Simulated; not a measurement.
# Se: candidate structures

2 trial structures of Se are relaxed, then compared.


Program: an electronic-structure code. Level of theory: DFT r2SCAN, scalar-relativistic, plane waves, PAW. These are calculated values, not measurements.

## Step 1: The starting structure

The structure is orthorhombic, space group Cmcm (No. 63). Conventional cell: a = 2.789 Å, b = 8.078 Å, c = 4.613 Å, α = 90.00°, β = 90.00°, γ = 90.00°. Se (site symmetry m2m) has 4 Se at 2.53 to 2.79 Å as nearest neighbours.

As a file:

```cif
data_structure
_symmetry_space_group_name_H-M 'P 1'
_symmetry_Int_Tables_number 1
_cell_length_a 4.2729
_cell_length_b 4.2729
_cell_length_c 4.6134
_cell_angle_alpha 90.000
_cell_angle_beta 90.000
_cell_angle_gamma 141.911
_cell_volume 51.96
loop_
_atom_site_label
_atom_site_type_symbol
_atom_site_fract_x
_atom_site_fract_y
_atom_site_fract_z
_atom_site_occupancy
Se1 Se 0.93566 0.06434 0.25000 1
Se2 Se 0.06434 0.93566 0.75000 1
```

This is candidate A: structure listed in a database for this formula (Cmcm, No. 63).

## Step 2: Probe: one point at the start (candidate A)

File input.yaml:

```yaml
crystal:
  lattice:
    - [1.39426943, -4.039002765, 0.0]
    - [1.39426943, 4.039002765, 0.0]
    - [0.0, 0.0, 4.6134314]
  atoms:
    - { symbol: Se, position: [0.93565532, 0.06434468, 0.25] }
    - { symbol: Se, position: [0.06434468, 0.93565532, 0.75] }
basis:
  ecutwfc: 500
kpoints:
  mp_grid: { grid: [6, 6, 4] }
hamiltonian:
  xc: r2scan
scf:
  occupations: { method: gaussian, width: 0.1 }
  lower_state_search: "off"
output:
  forces: true
  stress: true
  eigenvalues: true
```

The program printed, shortened:

```text
[...]
SCF converged after 6 iterations
Free energy (F): -10955.805240 eV
[...]
E sigma→0 (E₀):  -10955.801774 eV
Entropy (-TS):   -0.006931 eV (-3.465 meV/atom)
Fermi energy:    7.418794 eV
[...]
--- Forces (eV/Å), atoms counted from 1 ---
  atom   1  Se     0.00000000    -0.46476752    -0.00000000
  atom   2  Se     0.00000000     0.46476752     0.00000000
[...]
--- Stress (GPa, compression-positive) ---
        4.711250       0.000000      -0.000000
        0.000000      -1.401918       0.000000
       -0.000000       0.000000      -2.749861
  P = ⅓ Tr σ = 0.1865 GPa (1.865 kbar)
--- Band table (eV; the first three rows and the last of 39) ---
  k-point 0: bands = ["-41.9924", "-41.9585", "-41.9481", "-41.9381", "-41.8284", "-41.8015", "-41.7501", "-41.7478", "-41.7302", "-41.7249", "-9.1846", "-4.9849", "0.6059", "4.9502", "5.1471", "9.5725", "10.0011", "12.0891", "13.4730", "14.7923"]
[...]
```

It took 3.4 s on 1 thread of an x86-64 CPU, shared host; peak memory 0.55 GiB.

Read-out: pressure 0.2 GPa, largest force 0.46 eV/Å, gap on this mesh none (metal). Stress or forces are large, so a loose relaxation on a coarse mesh comes first.

## Step 3: Rough relaxation on the coarse mesh (candidate A)

input.yaml, as its differences from that of step 2:

```diff
@@ -21 +21,6 @@
   eigenvalues: true
+relax:
+  adjacent_minimum: "off"
+  f_tol: 0.04
+  max_steps: 70
+  cell: { stress_tol: 0.4 }
```

The program printed:

```text
Warning: RAYON_NUM_THREADS=1 ignored (pool sized by the plan → 1); use --threads N
Engine: dft, x86_64-unknown-linux-gnu
Pseudopotentials: kind: paw
Pseudopotential: Se, paw, valence charge 16, recommended cutoff 500 eV (meta_gga), Se.paw
Functional definition: r2SCAN
  parameter k0 = 0.174
  parameter k1 = 0.065
  parameter a1 = 4.9479
  exchange = r2scan_x(k0 = k0, k1 = k1, a1 = a1)
  correlation = r2scan_c
Crystal: 2 atoms, lattice volume = 51.961 Å³
Basis set: ecut = 500 eV, 1323 PW (Γ), exchange–correlation on 128×128×144 points (64 copies of the dense FFT grid, shifted against one another)
Bands: 20, of which v1, the nominal top of the filled ones, is band 16 counted from 1 (15 counted from 0)
Symmetry: 8 space group operations
Space group: Cmcm (ITA 63), of the structure as read, at distance tolerance 3.7e-5 Å
k-points: 39 of 144
Non-local potential: Se, projectors of the file, l = 0: 2, l = 1: 2, l = 2: 3, l = 3: 1
PAW form: soft (Blöchl's): semilocal exchange-correlation on the pseudo side does not see the compensation charge
PAW frozen core: Se, regenerated for the run's functional (the file was generated under x = pbe(κ = 0.804, μ = 0.2195149727645171), c = pbe(β = 0.06672455060314922))
PAW one-centre angular grid: Se, 590 points (default); XC on 160 Gauss nodes
Initial density: superposition of atomic densities (neutral atoms: chi_scale 0, normalization atom), corrected by the library's trained network
Initial wavefunctions: pseudopotential atomic-orbital guess
Functional: x = r2scan, c = r2scan; τ floored in thin density (d = 2e-4 eV/Å³)
SCF iter   1: F=-10955.801947 eV  HF=-10955.800139 eV  |F-HF|=1.81e-3  |Δ(HF+E_count)|=         —  Δρ=4.63e-3  dr2=1.08e-2  dr2_τ=3.76e-3  ethr=1.77e-3  ⟨swp⟩=5.2  Hψ=3768  notcnv=0
preconditioner: auto → LDOS  [insulator: Δε(μ)=0.108 eV  Ē_g=11.629 eV  σ=0.100 eV  W_gap=0.55  n_scr=12 (ndim 8)  ℏωp=17.8 eV  f_vac=0.087  D(μ)=1.02/eV (n_scr^D=4)  ε∞_Penn≈3.4  β→1.0]
SCF iter   2: F=-10955.803751 eV  HF=-10955.806651 eV  |F-HF|=2.90e-3  |Δ(HF+E_count)|=   6.51e-3  Δρ=2.17e-3  dr2=2.25e-3  dr2_τ=4.29e-5  ethr=3.38e-5  ⟨swp⟩=2.0  Hψ=2014  notcnv=0  defer=14
SCF iter   3: F=-10955.805186 eV  HF=-10955.805217 eV  |F-HF|=3.16e-5  |Δ(HF+E_count)|=   1.43e-3  Δρ=3.48e-4  dr2=8.85e-5  dr2_τ=2.74e-6  ethr=7.02e-6  ⟨swp⟩=2.0  Hψ=1538  notcnv=0  defer=14
SCF iter   4: F=-10955.805238 eV  HF=-10955.805232 eV  |F-HF|=6.20e-6  |Δ(HF+E_count)|=   1.48e-5  Δρ=1.09e-4  dr2=5.93e-6  dr2_τ=2.04e-7  ethr=2.77e-7  ⟨swp⟩=2.0  Hψ=1382  notcnv=0  defer=14
SCF iter   5: F=-10955.805240 eV  HF=-10955.805240 eV  |F-HF|=6.45e-8  |Δ(HF+E_count)|=   7.44e-6  Δρ=2.60e-5  dr2=3.19e-7  dr2_τ=1.12e-8  ethr=1.85e-8  ⟨swp⟩=2.0  Hψ=1008  notcnv=0  defer=14
SCF iter   6: F=-10955.805240 eV  HF=-10955.805240 eV  |F-HF|=1.87e-8  |Δ(HF+E_count)|=   2.10e-7  Δρ=6.39e-6  dr2=1.39e-8  dr2_τ=9.90e-10  ethr=3.13e-10  ⟨swp⟩=5.9  Hψ=3574  notcnv=0
SCF 1 converged in 6 iterations: F = -10955.805240 eV  dr2 = 1.39e-8
relax step   1: F+E_penalty+E_count = -10955.80523985 eV  Δ(F+E_penalty+E_count) = +0.000e0 eV  max|allowed force component| = 4.648e-1 eV/Å  Δτ_max = 0.0000 Å  P = +0.186 GPa  Ω = 51.961 Å³  (6 SCF iters, dr2 threshold 1.00e-7 eV, accepted)
Crystal: 2 atoms, lattice volume = 55.118 Å³
Basis set: ecut = 500 eV, 1399 PW (Γ), exchange–correlation on 128×128×144 points (64 copies of the dense FFT grid, shifted against one another)
Initial density: handed on by an earlier stage of this run
Initial wavefunctions: those handed on with the density
iter 1 solved again at ethr=1.02e-4 eV; its pass at ethr=3.10e-3 eV (dr2=3.28e-2 eV) is discarded
SCF iter   1: F=-10955.774392 eV  HF=-10955.663384 eV  |F-HF|=1.11e-1  |Δ(HF+E_count)|=         —  Δρ=7.98e-3  dr2=3.24e-2  dr2_τ=5.71e-2  ethr=1.02e-4  ⟨swp⟩=1.0  Hψ=4777  notcnv=0
preconditioner: auto → LDOS  [metal: Δε(μ)=0.037 eV  Ē_g=11.455 eV  σ=0.100 eV  W_gap=0.20  n_scr=12 (ndim 8)  ℏωp=17.3 eV  f_vac=0.161  D(μ)=1.85/eV (n_scr^D=12)  β→1.0]
SCF iter   2: F=-10955.785612 eV  HF=-10955.790554 eV  |F-HF|=4.94e-3  |Δ(HF+E_count)|=   1.27e-1  Δρ=3.99e-3  dr2=9.46e-3  dr2_τ=1.67e-4  ethr=1.01e-4  ⟨swp⟩=2.1  Hψ=1589  notcnv=0
SCF iter   3: F=-10955.788320 eV  HF=-10955.788211 eV  |F-HF|=1.09e-4  |Δ(HF+E_count)|=   2.34e-3  Δρ=7.19e-4  dr2=2.96e-4  dr2_τ=6.15e-6  ethr=2.96e-5  ⟨swp⟩=2.8  Hψ=1498  notcnv=0
SCF iter   4: F=-10955.788389 eV  HF=-10955.788377 eV  |F-HF|=1.28e-5  |Δ(HF+E_count)|=   1.66e-4  Δρ=2.21e-4  dr2=2.20e-5  dr2_τ=7.91e-7  ethr=9.25e-7  ⟨swp⟩=2.0  Hψ=1162  notcnv=0
SCF iter   5: F=-10955.788395 eV  HF=-10955.788394 eV  |F-HF|=1.11e-6  |Δ(HF+E_count)|=   1.70e-5  Δρ=3.86e-5  dr2=5.77e-7  dr2_τ=3.79e-8  ethr=6.87e-8  ⟨swp⟩=2.0  Hψ=1006  notcnv=0
SCF iter   6: F=-10955.788395 eV  HF=-10955.788395 eV  |F-HF|=2.00e-7  |Δ(HF+E_count)|=   1.51e-6  Δρ=1.22e-5  dr2=5.04e-8  dr2_τ=3.69e-9  ethr=6.25e-10  ⟨swp⟩=5.6  Hψ=3695  notcnv=0
SCF iter   7: F=-10955.788395 eV  HF=-10955.788395 eV  |F-HF|=1.30e-8  |Δ(HF+E_count)|=   9.15e-8  Δρ=5.45e-6  dr2=1.54e-8  dr2_τ=5.17e-10  ethr=1.58e-10  ⟨swp⟩=4.7  Hψ=3085  notcnv=0
SCF 2 converged in 7 iterations: F = -10955.788395 eV  dr2 = 1.54e-8
relax step   2: F+E_penalty+E_count = -10955.78839503 eV  Δ(F+E_penalty+E_count) = +1.684e-2 eV  max|allowed force component| = 5.155e-1 eV/Å  Δτ_max = 0.1131 Å  P = -1.101 GPa  Ω = 55.118 Å³  energy of the carried Pulay correction = -1.277e-4 eV  (7 SCF iters, dr2 threshold 2.00e-7 eV, rejected (line search))
Crystal: 2 atoms, lattice volume = 52.772 Å³
Basis set: ecut = 500 eV, 1351 PW (Γ), exchange–correlation on 128×128×144 points (64 copies of the dense FFT grid, shifted against one another)
iter 1 solved again at ethr=5.50e-5 eV; its pass at ethr=3.10e-3 eV (dr2=1.76e-2 eV) is discarded
SCF iter   1: F=-10955.828869 eV  HF=-10955.847273 eV  |F-HF|=1.84e-2  |Δ(HF+E_count)|=         —  Δρ=5.87e-3  dr2=1.77e-2  dr2_τ=2.37e-2  ethr=5.50e-5  ⟨swp⟩=1.0  Hψ=4658  notcnv=0
preconditioner: auto → LDOS  [metal: Δε(μ)=0.053 eV  Ē_g=11.642 eV  σ=0.100 eV  W_gap=0.28  n_scr=12 (ndim 8)  ℏωp=17.7 eV  f_vac=0.115  D(μ)=1.40/eV (n_scr^D=8)  β→1.0]
SCF iter   2: F=-10955.834260 eV  HF=-10955.839446 eV  |F-HF|=5.19e-3  |Δ(HF+E_count)|=   7.83e-3  Δρ=3.37e-3  dr2=8.10e-3  dr2_τ=1.05e-4  ethr=5.50e-5  ⟨swp⟩=2.0  Hψ=1560  notcnv=0
SCF iter   3: F=-10955.837063 eV  HF=-10955.836977 eV  |F-HF|=8.61e-5  |Δ(HF+E_count)|=   2.47e-3  Δρ=4.75e-4  dr2=8.79e-5  dr2_τ=3.41e-6  ethr=2.53e-5  ⟨swp⟩=2.4  Hψ=1356  notcnv=0
SCF iter   4: F=-10955.837082 eV  HF=-10955.837080 eV  |F-HF|=1.78e-6  |Δ(HF+E_count)|=   1.03e-4  Δρ=6.91e-5  dr2=2.31e-6  dr2_τ=9.67e-8  ethr=2.75e-7  ⟨swp⟩=2.0  Hψ=1162  notcnv=0
SCF iter   5: F=-10955.837083 eV  HF=-10955.837083 eV  |F-HF|=3.02e-7  |Δ(HF+E_count)|=   2.95e-6  Δρ=2.21e-5  dr2=2.56e-7  dr2_τ=6.54e-9  ethr=7.21e-9  ⟨swp⟩=2.0  Hψ=1396  notcnv=0
SCF iter   6: F=-10955.837083 eV  HF=-10955.837083 eV  |F-HF|=1.07e-8  |Δ(HF+E_count)|=   8.86e-8  Δρ=6.43e-6  dr2=1.33e-8  dr2_τ=1.17e-9  ethr=7.99e-10  ⟨swp⟩=2.0  Hψ=1396  notcnv=0
SCF iter   7: F=-10955.837083 eV  HF=-10955.837083 eV  |F-HF|=3.45e-9  |Δ(HF+E_count)|=   1.54e-8  Δρ=2.10e-6  dr2=1.57e-9  dr2_τ=9.09e-11  ethr=4.00e-12  ⟨swp⟩=4.2  Hψ=2821  notcnv=0
SCF iter   8: F=-10955.837083 eV  HF=-10955.837083 eV  |F-HF|=1.84e-10  |Δ(HF+E_count)|=   4.06e-9  Δρ=5.18e-7  dr2=1.02e-10  dr2_τ=4.52e-12  ethr=4.00e-12  ⟨swp⟩=4.0  Hψ=2493  notcnv=0
SCF 3 converged in 8 iterations: F = -10955.837083 eV  dr2 = 1.02e-10
relax step   3: F+E_penalty+E_count = -10955.83708313 eV  Δ(F+E_penalty+E_count) = -3.184e-2 eV  max|allowed force component| = 4.595e-3 eV/Å  Δτ_max = 0.0379 Å  P = +0.083 GPa  Ω = 52.772 Å³  energy of the carried Pulay correction = -3.355e-5 eV  (8 SCF iters, accepted)
Initial wavefunctions: pseudopotential atomic-orbital guess (no wavefunctions were taken with the density)
iter 1 solved again at ethr=1.06e-7 eV; its pass at ethr=3.10e-3 eV (dr2=3.39e-5 eV) is discarded
SCF iter   1: F=-10955.837105 eV  HF=-10955.837023 eV  |F-HF|=8.17e-5  |Δ(HF+E_count)|=         —  Δρ=1.21e-4  dr2=1.40e-7  dr2_τ=1.00e-8  ethr=1.06e-7  ⟨swp⟩=2.6  Hψ=5742  notcnv=0
preconditioner: auto → LDOS  [metal: Δε(μ)=0.056 eV  Ē_g=11.640 eV  σ=0.100 eV  W_gap=0.31  n_scr=12 (ndim 8)  ℏωp=17.7 eV  f_vac=0.122  D(μ)=1.66/eV (n_scr^D=12)  β→1.0]
SCF iter   2: F=-10955.837104 eV  HF=-10955.837104 eV  |F-HF|=1.20e-10  |Δ(HF+E_count)|=   8.13e-5  Δρ=1.64e-6  dr2=5.75e-10  dr2_τ=3.84e-11  ethr=4.00e-12  ⟨swp⟩=3.7  Hψ=3485  notcnv=0
SCF iter   3: F=-10955.837104 eV  HF=-10955.837104 eV  |F-HF|=6.82e-10  |Δ(HF+E_count)|=   1.07e-9  Δρ=4.94e-7  dr2=1.53e-10  dr2_τ=6.46e-12  ethr=1.80e-12  ⟨swp⟩=4.0  Hψ=2498  notcnv=0
SCF 4 converged in 3 iterations: F = -10955.837104 eV  dr2 = 1.53e-10
relax step   4: F+E_penalty+E_count = -10955.83710431 eV  Δ(F+E_penalty+E_count) = -2.118e-5 eV  max|allowed force component| = 4.601e-3 eV/Å  Δτ_max = 0.0000 Å  P = +0.083 GPa  Ω = 52.772 Å³  stress off target by 3.02e-1 GPa  SCF on the basis re-selected at this cell (its energy is not comparable with the rows above)  (3 SCF iters)
basis re-selected at this cell: Δ(F+E_penalty+E_count) = -2.118e-5 eV, ΔP = +0.001 GPa vs the last step (what re-selecting the basis moved, of the pressure what is left beyond the Pulay correction that the steps carried, after the strain that the cell walked since its last selection, with what the two solves' SCF thresholds leave and, on support functions, any second-order correction that the steps lacked; it is no measure of the basis error at this ecutwfc). This SCF's stress stands 3.02e-1 GPa from its target on what of the cell is left free (relax.cell.stress_tol is 4.00e-1 GPa) and its largest allowed force component is 4.60e-3 eV/Å (relax.f_tol is 4.00e-2 eV/Å): within both
SCF converged after 3 iterations
Free energy (F): -10955.837104 eV
Harris-Foulkes:  -10955.837104 eV  (|F-HF|=6.82e-10)
Internal energy: -10955.828802 eV  (E = F + TS)
E sigma→0 (E₀):  -10955.832953 eV
Entropy (-TS):   -0.008302 eV (-4.151 meV/atom)
Fermi energy:    6.959927 eV
--- Per-component energies (eV) ---
  E_band       = -835.916946
  E_kinetic    = 233.668647
  E_local      = -5103.956550  (includes V_loc(G=0)·N_el)
  E_nonlocal   = -1187.381204
  E_hartree    = 2505.347673
  E_xc         = -194.644184
  E_vxc        = -209.493999  (∫ρ·V_xc dr)
  E_paw        = -3851.961343  (= ΣΔE_a)
  E_vpaw       = 409.861060  (= ΣTr[D̂ρ^β])
  E_aug_tail   = -0.000410  (compensation charges beyond the density's cutoff)
  E_vtau       = 10.689216  (kinetic-family band-sum trace: ∫τ·v_τ [+ j·A + Jᵃ·Aᵃ] dr)
  E_ewald      = -3353.371891
  E_core_change = -3.529541  (= ΣΔE_core)
  E_smearing   = -0.008302  (= −TS)
  E_closure    = 0.000000  (closes the sum)
  Σ components = -10955.837104   (vs F -10955.837104, Δ=0.00e0)
--- Forces (eV/Å), atoms counted from 1 ---
  atom   1  Se     0.00000000    -0.00460126     0.00000000
  atom   2  Se     0.00000000     0.00460126    -0.00000000
  max |Σ_I F_I| component: 0.00e0 eV/Å
--- Stress (GPa, compression-positive) ---
       -0.172943       0.000000      -0.000000
        0.000000       0.120910       0.000000
       -0.000000       0.000000       0.302490
  P = ⅓ Tr σ = 0.0835 GPa (0.835 kbar)
--- Band table (eV; the first three rows and the last of 39) ---
  k-point 0: bands = ["-42.2220", "-42.1872", "-42.1665", "-42.1622", "-42.0487", "-42.0237", "-41.9711", "-41.9690", "-41.9472", "-41.9431", "-9.4022", "-4.9155", "0.2527", "4.8065", "5.0738", "8.7536", "10.2645", "11.5193", "13.2268", "15.0670"]
  k-point 1: bands = ["-42.2161", "-42.1836", "-42.1777", "-42.1659", "-42.0428", "-42.0261", "-41.9707", "-41.9693", "-41.9457", "-41.9427", "-8.9964", "-6.0896", "1.5736", "4.6889", "5.6697", "9.0743", "9.2293", "10.9977", "13.2295", "14.0594"]
  k-point 2: bands = ["-42.1993", "-42.1993", "-42.1749", "-42.1749", "-42.0330", "-42.0330", "-41.9699", "-41.9699", "-41.9433", "-41.9433", "-7.8193", "-7.8193", "3.4300", "3.4300", "7.8237", "7.8237", "9.9416", "9.9416", "12.4668", "12.4668"]
  k-point 38: bands = ["-42.1993", "-42.1993", "-42.1749", "-42.1749", "-42.0330", "-42.0330", "-41.9699", "-41.9699", "-41.9432", "-41.9432", "-7.6287", "-7.6287", "1.9309", "1.9309", "8.3246", "8.3246", "9.8266", "9.8266", "16.0019", "16.0019"]
--- Relaxed structure (3 steps of the walk, 2 accepted, 1 SCFs on fresh bases) ---
  F+E_penalty+E_count = -10955.83710431 eV   max|allowed force component| = 4.601e-3 eV/Å   (the final SCF, on the basis selected at the relaxed cell)
  cell:  # Å, volume = 52.7717 Å³
    - [1.4240122837849811, -4.028023338252857, 1.258258037376212e-18]
    - [1.4240122837849811, 4.028023338252857, -1.2582580373762108e-18]
    - [1.9048592897682266e-33, -1.437208013135339e-18, 4.6000818874467315]
  atoms:
    - { symbol: Se, position: [0.9403501380313625, 0.05964986196863753, 0.24999999999999994] }
    - { symbol: Se, position: [0.05964986196863753, 0.9403501380313625, 0.7499999999999999] }
```

It took 15 s on 1 thread of an x86-64 CPU, shared host; peak memory 0.57 GiB.

Relaxation path:

| step | E - E(step 1) (eV/cell) | largest force component (eV/Å) | pressure (GPa) | volume (Å³) |
| --- | --- | --- | --- | --- |
| 1 | 0.0000 | 0.4648 | 0.19 | 51.96 |
| 2 | 0.0168 | 0.5155 | -1.10 | 55.12 |
| 3 | -0.0318 | 0.0046 | 0.08 | 52.77 |
| 4 | -0.0319 | 0.0046 | 0.08 | 52.77 |

Step 1 is the start. Step 4 repeats the geometry before it on a plane-wave basis chosen anew for that cell, so its energy need not be comparable with the rows above. The walk judges its steps with a correction for the finite basis (Pulay term) that this column leaves out, so accepted steps can climb here and lower ones be refused.

Lengths and angles in the start's conventional setting:

|  | before | after | change |
| --- | --- | --- | --- |
| a (Å) | 2.789 | 2.848 | +2.1 % |
| b (Å) | 8.078 | 8.056 | -0.3 % |
| c (Å) | 4.613 | 4.600 | -0.3 % |
| volume (Å³/atom) | 25.98 | 26.39 | +1.6 % |
| shortest distance (Å) | 2.530 | 2.493 | -1.5 % |
| space group (0.01 Å) | Cmcm | Cmcm | same |

The run keeps the 8 symmetry operations of the start, so it could not have lowered the symmetry.

(Part 1 of 4 ends here.)
